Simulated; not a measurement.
# TiB4: what a guessed cell relaxes into, part 3 of 3

Where does this trial cell of TiB4 go when cell and atoms are let free?

DFT PBE, scalar-relativistic, plane waves, PAW.

### Step 4. Spin check on a coarse mesh

input.yaml

```yaml
crystal:
  lattice:
    - [-2.4604896713, 2.4604896713, 2.4604896713]
    - [2.4604896713, -2.4604896713, 2.4604896713]
    - [2.4604896713, 2.4604896713, -2.4604896713]
  atoms:
    - { symbol: Ti, position: [0.0, 0.0, 0.0], spin: 1.0 }
    - { symbol: B, position: [0.0, 0.0, 0.5] }
    - { symbol: B, position: [0.0, 0.5, 0.0] }
    - { symbol: B, position: [0.5, 0.0, 0.0] }
    - { symbol: B, position: [0.5, 0.5, 0.5] }
basis:
  ecutwfc: 420
kpoints:
  mp_grid: { grid: [6, 6, 6] }
hamiltonian:
  xc: pbe
scf:
  occupations: { method: gaussian, width: 0.1 }
  lower_state_search: "off"
output:
  forces: true
  stress: true
  eigenvalues: true
  populations: true
magnetization:
  spin_polarized: true
```

The run is started by

```sh
$ dft run input.yaml --threads 1 --pin off --max-ram 2560MiB --backend cpu --events-out ev --progress --plain --runs-dir out
```

The log of the run, shortened:

```text
[...]
SCF converged after 16 iterations
Magnetization: 0.0000 μB (12.0000 up, 12.0000 down)
Absolute magnetization: 0.0000 μB (∫|ρ↑−ρ↓|, with the PAW one-centre terms)
Spin contamination: 0.0000 ħ² per cell (⟨S²⟩ above its minimum at these occupations)
[...]
  k-point 0 ↑: bands = ["-47.9257", "-24.3727", "-24.3727", "-24.3727", "-3.0789", "3.5533", "3.5533", "3.5533", "6.1905", "6.1905", "6.1905", "6.2800", "6.2800", "6.2800", "8.7562", "8.7562", "13.5249", "13.5249"]
[...]
--- Löwdin populations: 5 sites ---
  site symbol       q [e]    m [muB]
     0     Ti     11.3875     0.0000
     1      B      3.1388     0.0000
     2      B      3.1388     0.0000
     3      B      3.1388     0.0000
     4      B      3.1388     0.0000
  spilling = 0.002394 (of n_electrons = 24.000000)
```

It took 4.2 s on 1 thread of Arm Neoverse V1, shared host; peak memory 0.32 GiB.

By site:

| atom | Löwdin electrons |
| --- | --- |
| Ti1 | 11.39 |
| B2 | 3.14 |
| B3 | 3.14 |
| B4 | 3.14 |
| B5 | 3.14 |

The same cell is solved with trial moments on Ti. The largest site moment that stays is 0.00 μB and the cell's total 0.00 μB. The workflow keeps spin only above 0.25 μB on a site, so the next run goes without spin.

### Step 5. Full relaxation

The end of the coarse run is made exact in the group found at a tolerance of 0.06 Å and reduced to its primitive cell.

input.yaml

```yaml
crystal:
  lattice:
    - [-2.4604896713, 2.4604896713, 2.4604896713]
    - [2.4604896713, -2.4604896713, 2.4604896713]
    - [2.4604896713, 2.4604896713, -2.4604896713]
  atoms:
    - { symbol: Ti, position: [0.0, 0.0, 0.0] }
    - { symbol: B, position: [0.0, 0.0, 0.5] }
    - { symbol: B, position: [0.0, 0.5, 0.0] }
    - { symbol: B, position: [0.5, 0.0, 0.0] }
    - { symbol: B, position: [0.5, 0.5, 0.5] }
basis:
  ecutwfc: 420
kpoints:
  mp_grid: { grid: [12, 12, 12] }
hamiltonian:
  xc: pbe
scf:
  occupations: { method: gaussian, width: 0.1 }
output:
  forces: true
  stress: true
  eigenvalues: true
relax:
  adjacent_minimum: "off"
  f_tol: 0.01
  max_steps: 80
  cell: { stress_tol: 0.05 }
```

The run is started by

```sh
$ dft run input.yaml --threads 1 --pin off --max-ram 2560MiB --backend cpu --events-out ev --progress --plain --runs-dir out
```

The log of the run:

```text
Warning: RAYON_NUM_THREADS=1 ignored (pool sized by the plan → 1); use --threads N
Engine: dft, aarch64-unknown-linux-gnu
Pseudopotentials: kind: paw
Pseudopotential: Ti, paw, valence charge 12, recommended cutoff 420 eV (normal), Ti.paw
Pseudopotential: B, paw, valence charge 3, recommended cutoff 420 eV (normal), B.paw
Functional definition: PBE
  parameter kappa = 0.804
  parameter beta = 0.06672455060314922
  exchange = pbe_x(kappa = kappa, mu = beta*pi^2/3)
  correlation = pbe_c(beta = beta)
Crystal: 5 atoms, lattice volume = 59.583 Å³
Basis set: ecut = 420 eV, 1157 PW (Γ), exchange–correlation on 60×60×60 points (8 copies of the dense FFT grid, shifted against one another)
Bands: 17, of which v1, the nominal top of the filled ones, is band 12 counted from 1 (11 counted from 0)
Symmetry: 48 space group operations
Space group: Im-3m (ITA 229), of the structure as read, at distance tolerance 3.9e-5 Å
k-points: 72 of 1728
Non-local potential: Ti, projectors of the file, l = 0: 3, l = 1: 2, l = 2: 3, l = 3: 1
Non-local potential: B, projectors of the file, l = 0: 2, l = 1: 2, l = 2: 1
PAW form: soft (Blöchl's): semilocal exchange-correlation on the pseudo side does not see the compensation charge
PAW one-centre angular grid: Ti, 590 points (default); XC on 64 Gauss nodes
PAW one-centre angular grid: B, 110 points (default); XC on 64 Gauss nodes
Initial density: superposition of atomic densities (neutral atoms: chi_scale 0, normalization atom), corrected by the library's trained network
Initial wavefunctions: pseudopotential atomic-orbital guess
Functional: x = pbe(κ = 0.804, μ = 0.2195149727645171), c = pbe(β = 0.06672455060314922)
SCF iter   1: F=—  HF=-3115.662231 eV  |F-HF|=—  |Δ(HF+E_count)|=         —  Δρ=7.58e-3  dr2=2.33e-2  ethr=1.77e-3  ⟨swp⟩=4.2  Hψ=5377  notcnv=0
preconditioner: auto → Kerker (q_TF=auto, 2.345 Å⁻¹)  [metal: Δε(μ)=0.015 eV  Ē_g=6.288 eV  σ=0.100 eV  W_gap=0.08  n_scr=12 (ndim 8)  ℏωp=19.2 eV  f_vac=0.000  D(μ)=2.66/eV (n_scr^D=18)]
SCF iter   2: F=—  HF=-3115.658664 eV  |F-HF|=—  |Δ(HF+E_count)|=   3.57e-3  Δρ=4.00e-3  dr2=8.61e-3  ethr=9.70e-5  ⟨swp⟩=2.1  Hψ=2078  notcnv=0  defer=11
SCF iter   3: F=—  HF=-3115.656966 eV  |F-HF|=—  |Δ(HF+E_count)|=   1.70e-3  Δρ=1.77e-3  dr2=1.81e-3  ethr=3.59e-5  ⟨swp⟩=2.7  Hψ=1781  notcnv=0  defer=11
SCF iter   4: F=—  HF=-3115.656498 eV  |F-HF|=—  |Δ(HF+E_count)|=   4.68e-4  Δρ=3.42e-4  dr2=6.75e-5  ethr=7.54e-6  ⟨swp⟩=2.9  Hψ=2127  notcnv=0  defer=11
SCF iter   5: F=—  HF=-3115.656537 eV  |F-HF|=—  |Δ(HF+E_count)|=   3.97e-5  Δρ=8.48e-5  dr2=4.44e-6  ethr=2.81e-7  ⟨swp⟩=2.6  Hψ=1784  notcnv=0  defer=11
SCF iter   6: F=-3115.656540 eV  HF=-3115.656540 eV  |F-HF|=7.37e-8  |Δ(HF+E_count)|=   2.02e-6  Δρ=1.39e-5  dr2=9.25e-8  ethr=4.17e-10  ⟨swp⟩=4.6  Hψ=5480  notcnv=0
SCF 1 converged in 6 iterations: F = -3115.656540 eV  dr2 = 9.25e-8
relax step   1: F+E_penalty+E_count = -3115.65653958 eV  Δ(F+E_penalty+E_count) = +0.000e0 eV  max|allowed force component| = 2.163e-30 eV/Å  Δτ_max = 0.0000 Å  P = +0.444 GPa  Ω = 59.583 Å³  (6 SCF iters, dr2 threshold 1.00e-7 eV, accepted)
Crystal: 5 atoms, lattice volume = 59.744 Å³
Initial density: handed on by an earlier stage of this run
Initial wavefunctions: those handed on with the density
iter 1 solved again at ethr=4.79e-7 eV; its pass at ethr=3.10e-3 eV (dr2=1.15e-4 eV) is discarded
SCF iter   1: F=—  HF=-3115.656711 eV  |F-HF|=—  |Δ(HF+E_count)|=         —  Δρ=3.06e-4  dr2=1.04e-4  ethr=4.79e-7  ⟨swp⟩=1.0  Hψ=6154  notcnv=0
preconditioner: auto → Kerker (q_TF=auto, 2.344 Å⁻¹)  [metal: Δε(μ)=0.018 eV  Ē_g=6.266 eV  σ=0.100 eV  W_gap=0.10  n_scr=12 (ndim 8)  ℏωp=19.2 eV  f_vac=0.000  D(μ)=2.72/eV (n_scr^D=18)]
SCF iter   2: F=—  HF=-3115.656706 eV  |F-HF|=—  |Δ(HF+E_count)|=   5.10e-6  Δρ=1.21e-4  dr2=1.11e-5  ethr=4.35e-7  ⟨swp⟩=2.2  Hψ=1676  notcnv=0
SCF iter   3: F=—  HF=-3115.656704 eV  |F-HF|=—  |Δ(HF+E_count)|=   2.21e-6  Δρ=7.03e-5  dr2=5.65e-6  ethr=4.61e-8  ⟨swp⟩=2.4  Hψ=1721  notcnv=0
SCF iter   4: F=-3115.656703 eV  HF=-3115.656703 eV  |F-HF|=8.58e-8  |Δ(HF+E_count)|=   1.08e-6  Δρ=1.78e-5  dr2=1.69e-7  ethr=2.05e-9  ⟨swp⟩=2.7  Hψ=4346  notcnv=0
SCF 2 converged in 4 iterations: F = -3115.656703 eV  dr2 = 1.69e-7
relax step   2: F+E_penalty+E_count = -3115.65670310 eV  Δ(F+E_penalty+E_count) = -1.635e-4 eV  max|allowed force component| = 1.341e-30 eV/Å  Δτ_max = 0.0000 Å  P = +0.131 GPa  Ω = 59.744 Å³  energy of the carried Pulay correction = -1.244e-4 eV  (4 SCF iters, dr2 threshold 4.92e-7 eV, accepted)
Crystal: 5 atoms, lattice volume = 59.811 Å³
iter 1 solved again at ethr=8.33e-8 eV; its pass at ethr=3.10e-3 eV (dr2=2.00e-5 eV) is discarded
SCF iter   1: F=—  HF=-3115.656671 eV  |F-HF|=—  |Δ(HF+E_count)|=         —  Δρ=1.24e-4  dr2=1.82e-5  ethr=8.33e-8  ⟨swp⟩=1.1  Hψ=6178  notcnv=0
preconditioner: auto → Kerker (q_TF=auto, 2.343 Å⁻¹)  [metal: Δε(μ)=0.018 eV  Ē_g=6.261 eV  σ=0.100 eV  W_gap=0.10  n_scr=12 (ndim 8)  ℏωp=19.2 eV  f_vac=0.000  D(μ)=2.71/eV (n_scr^D=18)]
SCF iter   2: F=—  HF=-3115.656679 eV  |F-HF|=—  |Δ(HF+E_count)|=   8.30e-6  Δρ=5.53e-5  dr2=2.51e-6  ethr=7.58e-8  ⟨swp⟩=2.2  Hψ=1679  notcnv=0
SCF iter   3: F=—  HF=-3115.656679 eV  |F-HF|=—  |Δ(HF+E_count)|=   2.75e-7  Δρ=3.35e-5  dr2=1.29e-6  ethr=1.04e-8  ⟨swp⟩=2.0  Hψ=1466  notcnv=0
SCF iter   4: F=-3115.656679 eV  HF=-3115.656679 eV  |F-HF|=1.69e-8  |Δ(HF+E_count)|=   3.72e-8  Δρ=8.20e-6  dr2=3.56e-8  ethr=1.78e-10  ⟨swp⟩=3.1  Hψ=4493  notcnv=0
SCF 3 converged in 4 iterations: F = -3115.656679 eV  dr2 = 3.56e-8
relax step   3: F+E_penalty+E_count = -3115.65667890 eV  Δ(F+E_penalty+E_count) = +2.420e-5 eV  max|allowed force component| = 1.381e-30 eV/Å  Δτ_max = 0.0000 Å  P = +0.001 GPa  Ω = 59.811 Å³  energy of the carried Pulay correction = -1.764e-4 eV  (4 SCF iters, dr2 threshold 4.27e-8 eV, accepted)
Initial wavefunctions: pseudopotential atomic-orbital guess (no wavefunctions were taken with the density)
iter 1 solved again at ethr=4.48e-8 eV; its pass at ethr=3.10e-3 eV (dr2=1.07e-5 eV) is discarded
SCF iter   1: F=—  HF=-3115.656833 eV  |F-HF|=—  |Δ(HF+E_count)|=         —  Δρ=9.80e-6  dr2=3.73e-8  ethr=4.48e-8  ⟨swp⟩=3.0  Hψ=8582  notcnv=0
SCF iter   2: F=—  HF=-3115.656843 eV  |F-HF|=—  |Δ(HF+E_count)|=   9.87e-6  Δρ=5.55e-6  dr2=1.14e-8  ethr=1.56e-10  ⟨swp⟩=2.3  Hψ=1941  notcnv=0
SCF iter   3: F=—  HF=-3115.656843 eV  |F-HF|=—  |Δ(HF+E_count)|=   1.89e-8  Δρ=2.35e-6  dr2=3.48e-9  ethr=4.75e-11  ⟨swp⟩=2.1  Hψ=1822  notcnv=0
SCF iter   4: F=—  HF=-3115.656843 eV  |F-HF|=—  |Δ(HF+E_count)|=   1.63e-9  Δρ=8.24e-7  dr2=6.85e-10  ethr=1.45e-11  ⟨swp⟩=2.1  Hψ=1837  notcnv=0
SCF iter   5: F=-3115.656843 eV  HF=-3115.656843 eV  |F-HF|=1.36e-12  |Δ(HF+E_count)|=  1.90e-10  Δρ=1.07e-7  dr2=2.95e-12  ethr=1.00e-12  ⟨swp⟩=2.9  Hψ=4425  notcnv=0
SCF 4 converged in 5 iterations: F = -3115.656843 eV  dr2 = 2.95e-12
relax step   4: F+E_penalty+E_count = -3115.65684320 eV  Δ(F+E_penalty+E_count) = -1.643e-4 eV  max|allowed force component| = 2.025e-30 eV/Å  Δτ_max = 0.0000 Å  P = +0.004 GPa  Ω = 59.811 Å³  stress off target by 3.75e-3 GPa  SCF on the basis re-selected at this cell (its energy is not comparable with the rows above)  (5 SCF iters)
basis re-selected at this cell: Δ(F+E_penalty+E_count) = -1.643e-4 eV, ΔP = +0.003 GPa vs the last step (what re-selecting the basis moved, of the pressure what is left beyond the Pulay correction that the steps carried, after the strain that the cell walked since its last selection, with what the two solves' SCF thresholds leave and, on support functions, any second-order correction that the steps lacked; it is no measure of the basis error at this ecutwfc). This SCF's stress stands 3.75e-3 GPa from its target on what of the cell is left free (relax.cell.stress_tol is 5.00e-2 GPa) and its largest allowed force component is 2.02e-30 eV/Å (relax.f_tol is 1.00e-2 eV/Å): within both
SCF converged after 5 iterations
Free energy (F): -3115.656843 eV
Harris-Foulkes:  -3115.656843 eV  (|F-HF|=1.36e-12)
Internal energy: -3115.643291 eV  (E = F + TS)
E sigma→0 (E₀):  -3115.650067 eV
Entropy (-TS):   -0.013553 eV (-2.711 meV/atom)
Fermi energy:    6.518491 eV
--- Per-component energies (eV) ---
  E_band       = -188.224388
  E_kinetic    = 440.530005
  E_local      = -1364.411917  (includes V_loc(G=0)·N_el)
  E_nonlocal   = 60.145201
  E_hartree    = 560.555560
  E_xc         = -217.302242
  E_vxc        = -263.201406  (∫ρ·V_xc dr)
  E_paw        = -1362.157463  (= ΣΔE_a)
  E_vpaw       = -182.397502  (= ΣTr[D̂ρ^β])
  E_aug_tail   = 0.000102  (compensation charges beyond the density's cutoff)
  E_ewald      = -1233.002538
  E_smearing   = -0.013553  (= −TS)
  E_closure    = 0.000000  (closes the sum)
  Σ components = -3115.656843   (vs F -3115.656843, Δ=0.00e0)
--- Forces (eV/Å), atoms counted from 1 ---
  atom   1  Ti    -0.00000000     0.00000000    -0.00000000
  atom   2  B      0.00000000     0.00000000    -0.00000000
  atom   3  B      0.00000000    -0.00000000     0.00000000
  atom   4  B      0.00000000    -0.00000000    -0.00000000
  atom   5  B      0.00000000    -0.00000000     0.00000000
  max |Σ_I F_I| component: 1.25e-30 eV/Å
--- Stress (GPa, compression-positive) ---
        0.003754       0.000000      -0.000000
        0.000000       0.003754      -0.000000
        0.000000       0.000000       0.003754
  P = ⅓ Tr σ = 0.0038 GPa (0.038 kbar)
--- Band table (eV; the first three rows and the last of 72) ---
  k-point 0: bands = ["-47.9577", "-24.4016", "-24.4016", "-24.4016", "-3.0976", "3.5214", "3.5214", "3.5214", "6.1572", "6.1572", "6.1572", "6.2436", "6.2436", "6.2436", "8.7315", "8.7315", "13.4679"]
  k-point 1: bands = ["-47.9577", "-24.4018", "-24.4016", "-24.4015", "-3.0199", "3.3192", "3.3628", "3.5310", "6.0516", "6.1091", "6.1638", "6.2396", "6.2591", "6.4326", "8.8040", "8.9729", "13.0666"]
  k-point 2: bands = ["-47.9577", "-24.4024", "-24.4014", "-24.4013", "-2.7887", "2.7791", "3.0246", "3.5600", "5.6106", "5.9627", "6.2050", "6.2187", "6.3432", "7.1174", "8.9549", "9.5258", "12.5481"]
  k-point 71: bands = ["-47.9582", "-24.4009", "-24.4009", "-24.4009", "1.4953", "1.4953", "1.4953", "2.4315", "2.4315", "3.0943", "5.2334", "5.2334", "5.2334", "9.9214", "11.8106", "11.8106", "12.2785"]
--- Relaxed structure (3 steps of the walk, 3 accepted, 1 SCFs on fresh bases) ---
  F+E_penalty+E_count = -3115.65684320 eV   max|allowed force component| = 2.025e-30 eV/Å   (the final SCF, on the basis selected at the relaxed cell)
  cell:  # Å, volume = 59.8113 Å³
    - [-2.463624245421875, 2.463624245421875, 2.463624245421875]
    - [2.463624245421875, -2.463624245421875, 2.463624245421875]
    - [2.463624245421875, 2.463624245421875, -2.463624245421875]
  atoms:
    - { symbol: Ti, position: [-5.8094173175065485e-37, -7.134372144403379e-38, -1.4268744288712225e-37] }
    - { symbol: B, position: [0.0, 0.0, 0.5] }
    - { symbol: B, position: [0.0, 0.5, 0.0] }
    - { symbol: B, position: [0.5, 0.0, 0.0] }
    - { symbol: B, position: [0.5, 0.5, 0.5] }
```

Wall time 17 s (1 thread of Arm Neoverse V1, shared host); peak memory 0.37 GiB.

The steps of the relaxation:

| step | energy from step 1 (eV/cell) | largest force component (eV/Å) | pressure (GPa) | volume (Å³) |
| --- | --- | --- | --- | --- |
| 1 | 0.0000 | 0.0000 | 0.44 | 59.58 |
| 2 | -0.0002 | 0.0000 | 0.13 | 59.74 |
| 3 | -0.0001 | 0.0000 | 0.00 | 59.81 |
| 4 | -0.0003 | 0.0000 | 0.00 | 59.81 |

Step 1 is the start. Step 4 repeats the geometry before it on a plane-wave basis chosen anew for that cell, so its energy need not be comparable with the rows above.

Lengths and angles in the start's conventional setting:

|  | before | after | change |
| --- | --- | --- | --- |
| a (Å) | 4.921 | 4.927 | +0.1 % |
| b (Å) | 4.921 | 4.927 | +0.1 % |
| c (Å) | 4.921 | 4.927 | +0.1 % |
| volume (Å³/atom) | 11.92 | 11.96 | +0.4 % |
| shortest distance (Å) | 2.131 | 2.134 | +0.1 % |
| space group (0.01 Å) | Im-3m | Im-3m | same |

The run keeps the 48 symmetry operations of the start, so it could not have lowered the symmetry.

### Step 6. Summary of results

This closing draws on all 3 parts. Changes of volume or cell count from the first structure of part 1.

```
                              quantity                                                                      value
symmetry at the end (tolerance 0.05 Å)                                                space group Im-3m (No. 229)
                     conventional cell  a = 4.927 Å, b = 4.927 Å, c = 4.927 Å, α = 90.00°, β = 90.00°, γ = 90.00°
                                volume                                                              11.96 Å³/atom
              energy over the elements                                                              +1.53 eV/atom
                       gap on the mesh                                                               none (metal)
```

What this shows: The space group Im-3m (No. 229) is kept, and the volume per atom grows by 35.5 % from the first guess. The formation energy is positive, so the separate elements lie lower. No finished test with a distortion of lower symmetry is shown, so the end may be a saddle point. Other magnetic orders were not searched.
